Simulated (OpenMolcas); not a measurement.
# Au³⁺ among point charges: CASSCF and CASPT2 levels and susceptibility

How does a field of 6 point charges split the states of Au³⁺, and what χT follows?

The numbers are computed with OpenMolcas 26.06 (state-averaged CASSCF and CASPT2, spin-orbit coupling by RASSI with atomic mean-field integrals), except any that are marked as measured or tabulated.

**1. The system**

```
Species                           : Au³⁺ (gold, Z = 79, 76 electrons)
Basis                             : ANO-RCC-VDZP [7s6p4d2f], 59 functions
Scalar Hamiltonian                : DKH2, point nucleus
Inactive shells                   : 1s 2s 2p 3s 3p 3d 4s 4p 4d 4f 5s 5p
Active space                      : 8 electrons in 5 orbitals (5d)
Some configurations of this space : 5d8
Orbitals                          : optimised for each spin and parity, averaged over all roots
```

The outer shells:

5d8
```
5d [↑↓][↑↓][↑↓][↑ ][↑ ]
```

The ion sits among 6 point charges of -1.7 e arranged as a tetragonal octahedron (D4h), 2.24 Å from the ion, with the axial distance 2.218 Å.

Each step is its own input file, run in one work folder so that later steps find the files of earlier ones. Labels, J, g values, rates, χT and fits are worked out afterwards by a script from the matrices that RASSI stores. The input lists half of the charges; inversion (Group=XYZ) makes the rest.

**2. One- and two-electron integrals**

a.inp

```
&GATEWAY
Coord
1

Au 0.0 0.0 0.0
Basis=ANO-RCC-VDZP
Group=XYZ
NoMove
AngMom=0.0 0.0 0.0
AMFI
XField
3 Angstrom 0
2.240000 0.000000 0.000000 -1.700000
0.000000 2.240000 0.000000 -1.700000
0.000000 0.000000 2.217600 -1.700000
&SEWARD
```

Run with:

```bash
OMP_NUM_THREADS=1 MOLCAS_MEM=1689 MOLCAS_PROJECT=a pymolcas a.inp > a.log
```

What it wrote:

```text
Basis set label: AU.ANO-RCC...7S6P4D2F.

      Electronic valence basis set:
      ------------------
      Associated Effective Charge  79.000000 au
      Associated Actual Charge     79.000000 au
      Nuclear Model: Point charge

      Shell  nPrim  nBasis  Cartesian Spherical Contaminant
         s      24       7        X
         p      21       6        X
         d      15       4                 X
         f      11       2                 X
                  Relativistic Douglas-Kroll-Hess integrals:
                    - DKH order of Hamiltonian: 2
                    - DKH order of Properties : 0
                  Atomic mean-field integrals
```

**3. Reference wave functions, triplets of even parity, 10 roots**

a.inp

```
&RASSCF
FileOrb=start.orb
Symmetry=1
Spin=3
nActEl=8 0 0
Inactive=15 19
Ras2=5 0
CIRoot=10 10 1
SDav=10
CIMx=300
Iter=120 100
PrWF=0.3
OrbListing=Nothing
MaxOrb=0
>>> COPY $Project.JobIph JOB001
```

start.orb holds the contracted functions of the basis, ordered by shell, or the orbitals of the step before.

What it wrote, shortened:

```text
[...]
      Number of active orbitals                  5
[...]
      Spin quantum number                      1.0
[...]
      Active orbitals                            5   0
[...]
      Number of CSFs                            10
      Number of root(s) required                10
[...]
      Convergence after  8 iterations
[...]
      Natural orbitals and occupation numbers for root  1
      sym 1:   2.000000   2.000000   1.000000   2.000000   1.000000
      Natural orbitals and occupation numbers for root  2
      sym 1:   1.000000   2.000000   1.000000   2.000000   2.000000
      Natural orbitals and occupation numbers for root  3
      sym 1:   2.000000   1.006714   1.006714   1.993286   1.993286
::    RASSCF root number  1 Total energy: -18998.77503958
::    RASSCF root number  2 Total energy: -18998.75229872
::    RASSCF root number  3 Total energy: -18998.75184968
[...]
::    RASSCF root number  7 Total energy: -18998.73488418
::    RASSCF root number  8 Total energy: -18998.68289116
::    RASSCF root number  9 Total energy: -18998.68289116
::    RASSCF root number 10 Total energy: -18998.68172210
```

**4. Reference wave functions, singlets of even parity, 15 roots**

a.inp

```
&RASSCF
FileOrb=start.orb
Symmetry=1
Spin=1
nActEl=8 0 0
Inactive=15 19
Ras2=5 0
CIRoot=15 15 1
SDav=15
CIMx=300
Iter=120 100
PrWF=0.3
OrbListing=Nothing
MaxOrb=0
>>> COPY $Project.JobIph JOB002
```

What it wrote, shortened:

```text
[...]
      Number of active orbitals                  5
[...]
      Spin quantum number                      0.0
[...]
      Active orbitals                            5   0
[...]
      Number of CSFs                            15
      Number of root(s) required                15
[...]
      Convergence after  7 iterations
[...]
      Natural orbitals and occupation numbers for root  1
      sym 1:   1.980105   1.980105   1.896803   0.996034   1.146954
      Natural orbitals and occupation numbers for root  2
      sym 1:   1.925912   1.925912   2.000000   1.074088   1.074088
      Natural orbitals and occupation numbers for root  3
      sym 1:   1.832803   1.832803   1.167197   1.167197   2.000000
::    RASSCF root number  1 Total energy: -18998.70982897
::    RASSCF root number  2 Total energy: -18998.70929974
::    RASSCF root number  3 Total energy: -18998.69017003
[...]
::    RASSCF root number 12 Total energy: -18998.65160658
::    RASSCF root number 13 Total energy: -18998.65068702
::    RASSCF root number 14 Total energy: -18998.65068702
::    RASSCF root number 15 Total energy: -18998.53143581
```

**5. State interaction with spin-orbit coupling**

a.inp

```
&RASSI
NrOfJobIphs=2 10 15
1 2 3 4 5 6 7 8 9 10
1 2 3 4 5 6 7 8 9 10 11 12 13 14 15
IphNames
JOB001
JOB002
EJob
SpinOrbit
DIPRint=1.0
SOCoupling=1000.0
Subsets=2
Property=9
'ANGMOM' 1 'ANGMOM' 2 'ANGMOM' 3 'MLTPL  1' 1 'MLTPL  1' 2 'MLTPL  1' 3
'AMFI' 1 'AMFI' 2 'AMFI' 3
SOProperty=3
'ANGMOM' 1 'ANGMOM' 2 'ANGMOM' 3
```

What it wrote, shortened:

```text
SPIN-FREE ENERGIES:
  (Shifted by EMIN (a.u.) =     -18998.7750395819)
 SF State       Relative EMIN(au)   Rel lowest level(eV)    D:o, cm**(-1)      L_eff
     1             0.0000000000        0.0000000000              0.0000         3.0
     2             0.0227408626        0.6188103946           4991.0424         3.0
     3             0.0231899015        0.6310293681           5089.5951         3.0
     4             0.0231899015        0.6310293681           5089.5951         3.0
     5             0.0399569559        1.0872841609           8769.5382         2.9
     6             0.0399569559        1.0872841609           8769.5382         2.9
     7             0.0401554042        1.0926842143           8813.0925         3.0
    11             0.0652106145        1.7744712192          14312.0756         2.5
    12             0.0657398407        1.7888721984          14428.2273         2.5
    13             0.0848695488        2.3094180725          18626.7129         2.2
[...]
Eigenvalues of complex Hamiltonian:
   -----------------------------------
  (Shifted by EMIN (a.u.) =     -18998.7750395819)
 SO State       Relative EMIN(au)   Rel lowest level(eV)    D:o, cm**(-1)     J-value
     1            -0.0336550811        0.0000000000              0.0000         3.5
     2            -0.0335990083        0.0015258178             12.3066         3.0
     3            -0.0335990083        0.0015258179             12.3066         3.0
     4            -0.0180882036        0.4235963166           3416.5347         3.5
     5            -0.0175938156        0.4370492985           3525.0403         2.9
     6            -0.0134202388        0.5506181095           4441.0346         3.7
     7            -0.0134202388        0.5506181093           4441.0346         3.7
     8            -0.0125416061        0.5745269234           4633.8721         1.6
     9            -0.0060387301        0.7514791935           6061.0885         3.1
    10             0.0165326782        1.3656785039          11014.9400         1.2
    11             0.0169872131        1.3780470273          11114.6988         2.1
[...]
```

Time for these steps: 4.7 s (1 thread, shared host).

Spin-free states, with their symmetry labels:

```tsv
state	degeneracy	E (cm-1)	free-ion L (%)
3B1	1	0	F (100)
3B2	1	4991	F (100)
3E	2	5090	F (100)
3E	2	8770	F (97)
3A2	1	8813	F (98)
1A1	1	14312	D (81)
1B1	1	14428	D (82)
1B2	1	18627	D (92)
1E	2	18642	D (91)
3E	2	20224	P (97)
3A2	1	20481	P (98)
1A1	1	22220	G (98)
1E	2	23595	G (100)
1A2	1	24095	G (100)
1B1	1	26575	G (82)
1A1	1	26852	G (82)
1B2	1	27090	G (92)
1E	2	27292	G (91)
1A1	1	53465	S (98)
```

With spin-orbit coupling:

```tsv
E (cm-1)	Degeneracy	Label	2S+1	g
0.0	1	B2	3	
12.3	2	E	3	0.00 0.00 6.31
3417	1	B1	3	
3525	1	A1	3	
4441	2	E	3	0.00 0.00 0.86
4634	1	A2	3	
6061	1	A1	3	
11015	1	B1	1	
11115	1	A1	1	
12189	1	B2	3	
12373	2	E	3	0.00 0.00 0.78
15331	1	B1	3	
16976	1	A2	3	
17109	2	E	3	0.00 0.00 1.70
17553	2	E	3	0.00 0.00 1.15
17594	1	B2	3	
23369	2	E	3	0.00 0.00 2.34
23415	1	B2	3	
26840	1	A1	3	
27337	1	B1	3	
27344	1	A1	3	
30364	1	A2	3	
30472	2	E	3	0.00 0.00 2.87
31192	1	A1	1
```

Principal g values are given for doublets only; a zero marks a field direction without first-order Zeeman splitting.

Powder χT (cm³ K/mol): 0.56 at 2 K, 1.36 at 5 K, 2.06 at 10 K, 2.38 at 20 K, 2.50 at 50 K, 2.53 at 100 K, 2.56 at 150 K, 2.58 at 200 K, 2.61 at 250 K, 2.63 at 300 K.

**6. CASPT2: IPEA 0.25, imaginary shift 0.1 (closed shells correlated: 5s 5p)**

a.inp

```
>>> COPY JOB001 $Project.JobIph
&CASPT2
Multistate=10 1 2 3 4 5 6 7 8 9 10
NoMult
Frozen=14 16
IPEA=0.25
Imaginary=0.1
MaxIter=60
WThr=0.0 0.3 0.05
PrWF=0.5
NoMix
>>> COPY JOB002 $Project.JobIph
&CASPT2
Multistate=15 1 2 3 4 5 6 7 8 9 10 11 12 13 14 15
NoMult
Frozen=14 16
IPEA=0.25
Imaginary=0.1
MaxIter=60
WThr=0.0 0.3 0.05
PrWF=0.5
NoMix
```

What it wrote:

```text
Orbital specifications:
      -----------------------

      Symmetry species                           1   2
                                                ag  au
      Frozen orbitals                           14  16
      Inactive orbitals                          1   3
      Active orbitals                            5   0
      Secondary orbitals                         7  13
      Deleted orbitals                           0   0
      Number of basis functions                 27  32
Type of calculation                        SS-CASPT2
      Fock operator                              state-specific
      IPEA shift                                 0.25
      Real shift                                 0.00
      Imaginary shift                            0.10
      The input orbitals will be transformed to quasi-canonical
Reference energy:      -18998.7750395819
      E2 (Non-variational):      -0.2502805490
      Shift correction:          -0.0001313900
      E2 (Variational):          -0.2504119391
      Total energy:          -18999.0254515210
      Residual norm:              0.0000000779
      Reference weight:           0.94832
      Contributions to the CASPT2 correlation energy
      Active & Virtual Only:         -0.1356815258
      One Inactive Excited:          -0.0885362992
      Two Inactive Excited:          -0.0260627240
Reference energy:      -18998.7522987193
      E2 (Non-variational):      -0.2483590110
      Shift correction:          -0.0001289568
      E2 (Variational):          -0.2484879678
      Total energy:          -18999.0007866871
      Residual norm:              0.0000001416
      Reference weight:           0.94889
      Contributions to the CASPT2 correlation energy
      Active & Virtual Only:         -0.1343299133
      One Inactive Excited:          -0.0880448111
      Two Inactive Excited:          -0.0259842866
::    CASPT2 Root  1     Total energy: -18999.02545152
::    CASPT2 Root  2     Total energy: -18999.00078669
::    CASPT2 Root  3     Total energy: -18999.00040922
::    CASPT2 Root  4     Total energy: -18999.00040921
::    CASPT2 Root  5     Total energy: -18998.98436999
::    CASPT2 Root  6     Total energy: -18998.98436998
::    CASPT2 Root  7     Total energy: -18998.98368345
::    CASPT2 Root  8     Total energy: -18998.94041625
::    CASPT2 Root  9     Total energy: -18998.94041626
::    CASPT2 Root 10     Total energy: -18998.93852486
Orbital specifications:
      -----------------------

      Symmetry species                           1   2
                                                ag  au
      Frozen orbitals                           14  16
      Inactive orbitals                          1   3
      Active orbitals                            5   0
      Secondary orbitals                         7  13
      Deleted orbitals                           0   0
      Number of basis functions                 27  32
Type of calculation                        SS-CASPT2
      Fock operator                              state-specific
      IPEA shift                                 0.25
      Real shift                                 0.00
      Imaginary shift                            0.10
      The input orbitals will be transformed to quasi-canonical
Reference energy:      -18998.7098289674
      E2 (Non-variational):      -0.2590633845
      Shift correction:          -0.0001842775
      E2 (Variational):          -0.2592476620
      Total energy:          -18998.9690766294
      Residual norm:              0.0000003600
      Reference weight:           0.94420
      Contributions to the CASPT2 correlation energy
      Active & Virtual Only:         -0.1411035777
      One Inactive Excited:          -0.0883683869
      Two Inactive Excited:          -0.0295914199
Reference energy:      -18998.7092997412
      E2 (Non-variational):      -0.2591731360
      Shift correction:          -0.0001878532
      E2 (Variational):          -0.2593609892
      Total energy:          -18998.9686607304
      Residual norm:              0.0000003239
      Reference weight:           0.94408
      Contributions to the CASPT2 correlation energy
      Active & Virtual Only:         -0.1412662173
      One Inactive Excited:          -0.0883028005
      Two Inactive Excited:          -0.0296041182
::    CASPT2 Root  1     Total energy: -18998.96907663
::    CASPT2 Root  2     Total energy: -18998.96866073
::    CASPT2 Root  3     Total energy: -18998.94870130
::    CASPT2 Root  4     Total energy: -18998.94976383
::    CASPT2 Root  5     Total energy: -18998.94975059
::    CASPT2 Root  6     Total energy: -18998.93199179
::    CASPT2 Root  7     Total energy: -18998.92295585
::    CASPT2 Root  8     Total energy: -18998.92295585
::    CASPT2 Root  9     Total energy: -18998.92033570
::    CASPT2 Root 10     Total energy: -18998.90810263
::    CASPT2 Root 11     Total energy: -18998.90692329
::    CASPT2 Root 12     Total energy: -18998.90635769
::    CASPT2 Root 13     Total energy: -18998.90570072
::    CASPT2 Root 14     Total energy: -18998.90570210
::    CASPT2 Root 15     Total energy: -18998.80548022
```

This run: 1.9 s of run time, 1 thread, shared host.

SS-CASPT2: lowest energy less the reference's lowest, -0.2504 hartree; reference weights 0.942 to 0.949.

States without spin-orbit coupling:

```tsv
state	degeneracy	E (cm-1)	free-ion L (%)
3B1	1	0	F (100)
3B2	1	5413	F (100)
3E	2	5496	F (100)
3E	2	9016	F (97)
3A2	1	9167	F (98)
1A1	1	12373	D (81)
1B1	1	12464	D (82)
1E	2	16613	D (91)
1B2	1	16845	D (92)
3E	2	18663	P (97)
3A2	1	19078	P (98)
1A1	1	20512	G (98)
1E	2	22495	G (100)
1A2	1	23070	G (100)
1B1	1	25755	G (82)
1A1	1	26014	G (82)
1B2	1	26138	G (92)
1E	2	26282	G (91)
1A1	1	48278	S (98)
```

With spin-orbit coupling:

| E (cm-1) | Degeneracy | Label | 2S+1 | g |
| --- | --- | --- | --- | --- |
| 0 | 1 | B2 | 3 |  |
| 10 | 2 | E | 3 | 0.00 0.00 6.28 |
| 3550 | 1 | B1 | 3 |  |
| 3650 | 1 | A1 | 3 |  |
| 4620 | 2 | E | 3 | 0.00 0.00 0.87 |
| 4790 | 1 | A2 | 3 |  |
| 6100 | 1 | A1 | 3 |  |
| 9730 | 1 | B1 | 1 |  |
| 9880 | 1 | A1 | 1 |  |
| 11300 | 1 | B2 | 3 |  |
| 11400 | 2 | E | 3 | 0.00 0.00 1.26 |
| 15640 | 1 | B1 | 3 |  |
| 17100 | 2 | E | 3 | 0.00 0.00 0.53 |
| 17130 | 1 | B2 | 3 |  |
| 17200 | 1 | A2 | 3 |  |
| 17370 | 2 | E | 3 | 0.00 0.00 3.90 |
| 22880 | 1 | B2 | 3 |  |
| 22880 | 2 | E | 3 | 0.00 0.00 2.34 |
| 24680 | 1 | A1 | 3 |  |
| 26130 | 1 | B1 | 3 |  |
| 26250 | 1 | A1 | 3 |  |
| 28740 | 1 | A2 | 3 |  |
| 28940 | 2 | E | 3 | 0.00 0.00 2.93 |
| 29680 | 1 | A1 | 1 |  |

Powder χT (cm³ K/mol): 0.68 at 2 K, 1.57 at 5 K, 2.17 at 10 K, 2.40 at 20 K, 2.48 at 50 K, 2.51 at 100 K, 2.54 at 150 K, 2.56 at 200 K, 2.58 at 250 K, 2.60 at 300 K.

**7. The methods side by side**

A. CASSCF
B. SS-CASPT2, IPEA 0.25, imaginary shift 0.1 (closed shells correlated: 5s 5p)

```tsv
method	ground state	first state of that spin (cm-1)	first gap with spin-orbit (cm-1)	χT at 300 K
A	3B1	3B2 4991	12.3	2.63
B	3B1	3B2 5413	10.1	2.60
```

**8. Results**

| quantity | value |
| --- | --- |
| method | SS-CASPT2, IPEA 0.25, imaginary shift 0.1 (closed shells correlated: 5s 5p) |
| spin-free ground state | 3B1, 1-fold in its orbital part |
| first state of the same spin within the active space | 3B2 at 5410 cm⁻¹ |
| lowest level | 1-fold B2 |
| next level | 10.1 cm⁻¹ |
| χT at 300 K | 2.60 cm³ K/mol |
| effective moment at 300 K | 4.56 μB |

Cost by method:

```tsv
method	time of its own steps	time with the reference
A. CASSCF	4.7 s	4.7 s
B. SS-CASPT2, IPEA 0.25, imaginary shift 0.1, +5s 5p	1.9 s	6.6 s
```

Times are of one thread on a shared host.

**Reading.** The spin-free ground state (3B1) comes to 100 % from free-ion F terms and keeps the highest spin of the shell. χT at 300 K is 2.60, against 1.00 cm³ K/mol for the spin alone, so orbital moment adds to it. The field of point charges can differ much from that of real complexes. Point charges carry no covalency, so the field is a model and not that of real ligands.

Run times: of two timed runs behind this, the shorter needed 1.9 s of wall time and the longer 4.7 s, on one thread (processor not recorded).
